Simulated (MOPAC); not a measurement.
# C6H5F (fluorobenzene): PM7-HH

What is the adiabatic ionisation energy of C6H5F (fluorobenzene) at PM7-HH? 

The results are computed with MOPAC 23.2.5.

6 further runs of the same task are left out: 6 set aside as unsound or not needed.

**Experimental background.**

From NIST CCCBDB, for the gas: dipole moment 1.6 D.

From Active Thermochemical Tables, for the gas at 298.15 K: heat of formation -27.6 kcal/mol.

How close the calculation comes is told below.

**1. The system as given**

C6H5F: 12 atoms, total charge 0, spin state singlet. As SMILES, `Fc1ccccc1`. All atoms were displaced at random from a relaxed shape. The run starts from this shape.

Bond lengths: F1–C2 1.339 Å, C2–C3 1.404 Å, C3–C4 1.389 Å, C4–C5 1.416 Å, C5–C6 1.367 Å, C2–C7 1.382 Å, C6–C7 1.388 Å, C3–H8 1.074 Å, C4–H9 1.059 Å, C5–H10 1.072 Å, C6–H11 1.105 Å, C7–H12 1.098 Å. Some angles: F1–C2–C3 118.1°, F1–C2–C7 121.1°, C3–C2–C7 120.8°, C2–C3–C4 119.4°, C3–C4–C5 119.0°, C4–C5–C6 120.5°, C5–C6–C7 120.7°, C2–C7–C6 119.5°, C2–C3–H8 119.3°, C4–C3–H8 121.3°.

**2. A geometry optimisation at PM7-HH**

input.mop

```
PM7-HH GNORM=0.01 PRECISE CYCLES=300 DISP MULLIK AUX(PRECISION=9) THREADS=1
C6H5F charge 0

F      0.357984    -2.665577    -0.045584
C      0.193266    -1.336731    -0.031913
C     -0.744816    -0.794693     0.861723
C     -0.958584     0.577872     0.876881
C     -0.195261     1.401350     0.014810
C      0.728464     0.853942    -0.830738
C      0.934090    -0.518050    -0.862749
H     -1.306242    -1.453380     1.498265
H     -1.655483     1.014915     1.543489
H     -0.346190     2.462186     0.049027
H      1.309923     1.488935    -1.523302
H      1.658465    -1.000986    -1.532538
```

Launch:

```console
mopac input.mop
```

input.out:

```text
MOPAC v23.2.5
PM7-HH CALCULATION RESULTS
[...]
 *  GNORM      - EXIT WHEN GRADIENT NORM DROPS BELOW 0.010
[...]
           Empirical Formula: C6 H5 F  =    12 atoms
      MOLECULAR POINT GROUP   :   C2v
[...]
 CYCLE:     1 TIME:   0.008 TIME LEFT:  2.00D  GRAD.:    76.562 HEAT: -22.30367
[...]
 CYCLE:    35 TIME:   0.008 TIME LEFT:  2.00D  GRAD.:     0.008 HEAT: -24.31711
[...]
     SCF FIELD WAS ACHIEVED
[...]
                              SUM =        -24.31711 KCAL/MOL = FINAL HEAT OF FORMATION
          TOTAL ENERGY            =      -1269.80361 EV
          ELECTRONIC ENERGY       =      -4544.48076 EV
          CORE-CORE REPULSION     =       3274.67716 EV
          COSMO AREA              =        126.87 SQUARE ANGSTROMS
          COSMO VOLUME            =        116.52 CUBIC ANGSTROMS
          GRADIENT NORM           =          0.00834          =       0.00241 PER ATOM
          IONIZATION POTENTIAL    =          9.939677 EV
          HOMO LUMO ENERGIES (EV) =         -9.940 -0.192
          NO. OF FILLED LEVELS    =         18
          MOLECULAR WEIGHT        =         96.1039         POINT GROUP:  C2v
[...]
                             CARTESIAN COORDINATES
   1    F        0.366443602    -2.640708232    -0.044232033
   2    C        0.182475377    -1.328603528    -0.020868378
   3    C       -0.761025130    -0.805760396     0.862149464
   4    C       -0.944232676     0.575473334     0.876269839
   5    C       -0.199450155     1.394930395     0.027591144
   6    C        0.737826730     0.841986869    -0.845467187
   7    C        0.941551863    -0.535999723    -0.880438717
   8    H       -1.336484783    -1.454254070     1.519674872
   9    H       -1.674306433     1.016518060     1.555206048
  10    H       -0.350628134     2.472949232     0.046762545
  11    H        1.315220633     1.490198562    -1.504958400
  12    H        1.669988359    -0.977887842    -1.557311975
[...]
              NET ATOMIC CHARGES AND DIPOLE CONTRIBUTIONS
  ATOM NO.   TYPE          CHARGE      No. of ELECS.   s-Pop       p-Pop
    1          F          -0.174955        7.1750     1.96611     5.20884
    2          C           0.203452        3.7965     1.09746     2.69909
    3          C          -0.224552        4.2246     1.08161     3.14294
    4          C          -0.101742        4.1017     1.08479     3.01695
    5          C          -0.185277        4.1853     1.08174     3.10354
    6          C          -0.101743        4.1017     1.08479     3.01695
    7          C          -0.224552        4.2246     1.08161     3.14294
    8          H           0.173208        0.8268     0.82679
    9          H           0.153822        0.8462     0.84618
   10          H           0.155308        0.8447     0.84469
   11          H           0.153822        0.8462     0.84618
   12          H           0.173208        0.8268     0.82679
 DIPOLE           X         Y         Z       TOTAL
 POINT-CHG.    -0.295     2.107     0.038     2.128
 HYBRID         0.061    -0.438    -0.008     0.443
 SUM           -0.234     1.669     0.030     1.686
[...]
 * JOB ENDED NORMALLY *
[...]
```

Wall time 0.24 s (1 thread of Arm Neoverse N1, shared host).

Steps, from the record of the run:

| step | energy from the first frame kept (eV) | largest force (eV/Å) |
| --- | --- | --- |
| 0 | 0.0000 | 1.5541 |
| 2 | -0.0605 | 1.3486 |
| 4 | -0.0793 | 0.5959 |
| 6 | -0.0846 | 0.3386 |
| 8 | -0.0862 | 0.2088 |
| 10 | -0.0867 | 0.1306 |
| 12 | -0.0871 | 0.0639 |
| 14 | -0.0872 | 0.0241 |
| 16 | -0.0872 | 0.0117 |
| 18 | -0.0873 | 0.0113 |
| 20 | -0.0873 | 0.0055 |
| 22 | -0.0873 | 0.0043 |
| 24 | -0.0873 | 0.0027 |
| 26 | -0.0873 | 0.0025 |
| 28 | -0.0873 | 0.0016 |
| 30 | -0.0873 | 0.0010 |
| 32 | -0.0873 | 0.0003 |
| 34 | -0.0873 | 0.0002 |

After the run. Bond lengths: F1–C2 1.325 Å, C2–C3 1.394 Å, C3–C4 1.393 Å, C4–C5 1.395 Å, C5–C6 1.395 Å, C2–C7 1.394 Å, C6–C7 1.393 Å, C3–H8 1.088 Å, C4–H9 1.090 Å, C5–H10 1.089 Å, C6–H11 1.090 Å, C7–H12 1.088 Å. Some angles: F1–C2–C3 118.5°, F1–C2–C7 118.5°, C3–C2–C7 123.1°, C2–C3–C4 117.9°, C3–C4–C5 120.4°, C4–C5–C6 120.4°, C5–C6–C7 120.4°, C2–C7–C6 117.9°, C2–C3–H8 121.1°, C4–C3–H8 121.0°.

**3. The doublet cation: a geometry optimisation at PM7-HH**

run.mop

```
pm7-hh charge=1 disp gnorm=0.05 uhf cycles=300 aux(precision=6) t=10m threads=1
PM7-HH optimise

F      0.366444 +1    -2.640708 +1    -0.044232 +1
C      0.182475 +1    -1.328604 +1    -0.020868 +1
C     -0.761025 +1    -0.805760 +1     0.862149 +1
C     -0.944233 +1     0.575473 +1     0.876270 +1
C     -0.199450 +1     1.394930 +1     0.027591 +1
C      0.737827 +1     0.841987 +1    -0.845467 +1
C      0.941552 +1    -0.536000 +1    -0.880439 +1
H     -1.336485 +1    -1.454254 +1     1.519675 +1
H     -1.674306 +1     1.016518 +1     1.555206 +1
H     -0.350628 +1     2.472949 +1     0.046763 +1
H      1.315221 +1     1.490199 +1    -1.504958 +1
H      1.669988 +1    -0.977888 +1    -1.557312 +1
```

Launch:

```console
mopac run.mop
```

run.out (excerpt; [...] marks lines left out):

```text
MOPAC v23.2.5
PM7-HH CALCULATION RESULTS
[...]
 *  GNORM      - EXIT WHEN GRADIENT NORM DROPS BELOW 0.050
[...]
           Empirical Formula: C6 H5 F  =    12 atoms
      MOLECULAR POINT GROUP   :   C2v
[...]
 CYCLE:     1 TIME:   0.016 TIME LEFT: 10.00M  GRAD.:   143.574 HEAT:  197.1073
[...]
 CYCLE:    23 TIME:   0.008 TIME LEFT: 10.00M  GRAD.:     0.049 HEAT:  192.5282
[...]
     SCF FIELD WAS ACHIEVED
[...]
                              SUM =        192.52823 KCAL/MOL = FINAL HEAT OF FORMATION
          TOTAL ENERGY            =      -1260.39807 EV
          ELECTRONIC ENERGY       =      -4517.04652 EV
          CORE-CORE REPULSION     =       3256.64845 EV
          COSMO AREA              =        127.59 SQUARE ANGSTROMS
          COSMO VOLUME            =        117.31 CUBIC ANGSTROMS
          GRADIENT NORM           =          0.04873          =       0.01407 PER ATOM
          IONIZATION POTENTIAL    =         15.992902 EV
          ALPHA SOMO LUMO (EV)    =        -15.993 -6.672
          BETA  SOMO LUMO (EV)    =        -16.309 -8.855
          NO. OF ALPHA ELECTRONS  =         18
          NO. OF BETA  ELECTRONS  =         17
          MOLECULAR WEIGHT        =         96.1039         POINT GROUP:  C2v
[...]
                             CARTESIAN COORDINATES
[...]
              NET ATOMIC CHARGES AND DIPOLE CONTRIBUTIONS
  ATOM NO.   TYPE          CHARGE      No. of ELECS.   s-Pop       p-Pop
    1          F          -0.052436        7.0524     1.96557     5.08686
    2          C           0.389221        3.6108     1.15836     2.45242
    3          C          -0.162945        4.1629     1.10662     3.05632
    4          C          -0.089797        4.0898     1.10591     2.98389
    5          C           0.066500        3.9335     1.14341     2.79009
    6          C          -0.089776        4.0898     1.10590     2.98388
    7          C          -0.162967        4.1630     1.10662     3.05635
    8          H           0.230819        0.7692     0.76918
    9          H           0.217594        0.7824     0.78241
   10          H           0.205371        0.7946     0.79463
   11          H           0.217594        0.7824     0.78241
   12          H           0.230820        0.7692     0.76918
 DIPOLE           X         Y         Z       TOTAL
[...]
                    (S**2)  =    0.787230
[...]
 * JOB ENDED NORMALLY *
[...]
```

Run time: 0.2 s. Hardware: 1 thread of Arm Neoverse N1, shared host.

Steps, from the record of the run:

| step | energy from the first frame kept (eV) | largest force (eV/Å) |
| --- | --- | --- |
| 0 | 0.0000 | 3.0738 |
| 1 | -0.1524 | 0.5132 |
| 2 | -0.1865 | 0.6420 |
| 3 | -0.1871 | 0.6272 |
| 4 | -0.1919 | 0.4763 |
| 5 | -0.1959 | 0.2898 |
| 6 | -0.1976 | 0.0976 |
| 7 | -0.1980 | 0.0766 |
| 8 | -0.1982 | 0.1006 |
| 9 | -0.1984 | 0.0800 |
| 10 | -0.1984 | 0.0786 |
| 11 | -0.1985 | 0.0451 |
| 12 | -0.1985 | 0.0690 |
| 13 | -0.1985 | 0.0427 |
| 14 | -0.1985 | 0.0479 |
| 15 | -0.1984 | 0.0923 |
| 16 | -0.1986 | 0.0105 |
| 17 | -0.1986 | 0.0076 |
| 18 | -0.1986 | 0.0051 |
| 19 | -0.1986 | 0.0023 |
| 20 | -0.1986 | 0.0012 |
| 21 | -0.1986 | 0.0015 |
| 22 | -0.1986 | 0.0013 |

After the run. Bond lengths: F1–C2 1.298 Å, C2–C3 1.434 Å, C3–C4 1.368 Å, C4–C5 1.428 Å, C5–C6 1.428 Å, C2–C7 1.434 Å, C6–C7 1.368 Å, C3–H8 1.104 Å, C4–H9 1.104 Å, C5–H10 1.101 Å, C6–H11 1.104 Å, C7–H12 1.104 Å. Some angles: F1–C2–C3 118.7°, F1–C2–C7 118.7°, C3–C2–C7 122.6°, C2–C3–C4 118.0°, C3–C4–C5 120.3°, C4–C5–C6 120.7°, C5–C6–C7 120.3°, C2–C7–C6 118.0°, C2–C3–H8 119.9°, C4–C3–H8 122.1°.

**4. What came out**

Level: PM7-HH.

| quantity | value |
| --- | --- |
| run 1, PM7-HH: total energy at the end | -46.66442 Eh |
| run 1, PM7-HH: dipole moment | 1.69 D |
| run 1, PM7-HH: HOMO energy | -9.94 eV |
| run 1, PM7-HH: LUMO energy | -0.19 eV |
| run 1, PM7-HH: HOMO–LUMO gap | 9.75 eV |
| run 1, PM7-HH: dispersion energy | -3.15 kJ/mol |
| run 1, PM7-HH: heat of formation | -24.3 kcal/mol |
| doublet cation: total energy at the end | -46.31877 Eh |
| doublet cation: HOMO energy (over α and β) | -15.99 eV |
| doublet cation: LUMO energy (over α and β) | -8.86 eV |
| doublet cation: dispersion energy | -3.22 kJ/mol |
| doublet cation: heat of formation | 192.5 kcal/mol |
| doublet cation: ⟨S²⟩ | 0.787 |
| adiabatic ionisation energy (to the doublet cation, no zero-point term) | 9.403 eV |

The adiabatic ionisation energy (to the doublet cation, no zero-point term) is 9.40 eV (217 kcal/mol). The optimisation (run 1, PM7-HH) took 34 steps and changed the energy by -0.087 eV. Mulliken charges (run 1, PM7-HH) run from -0.28 on C3 to +0.23 on H8. The measured dipole moment is 1.60 D (NIST CCCBDB); the computed value is 0.09 D (5 %) too high. The measured heat of formation at 298 K is -27.6 kcal/mol (Active Thermochemical Tables); the method is off by +3.3 kcal/mol. The optimisation (doublet cation) took 22 steps and changed the energy by -0.199 eV.
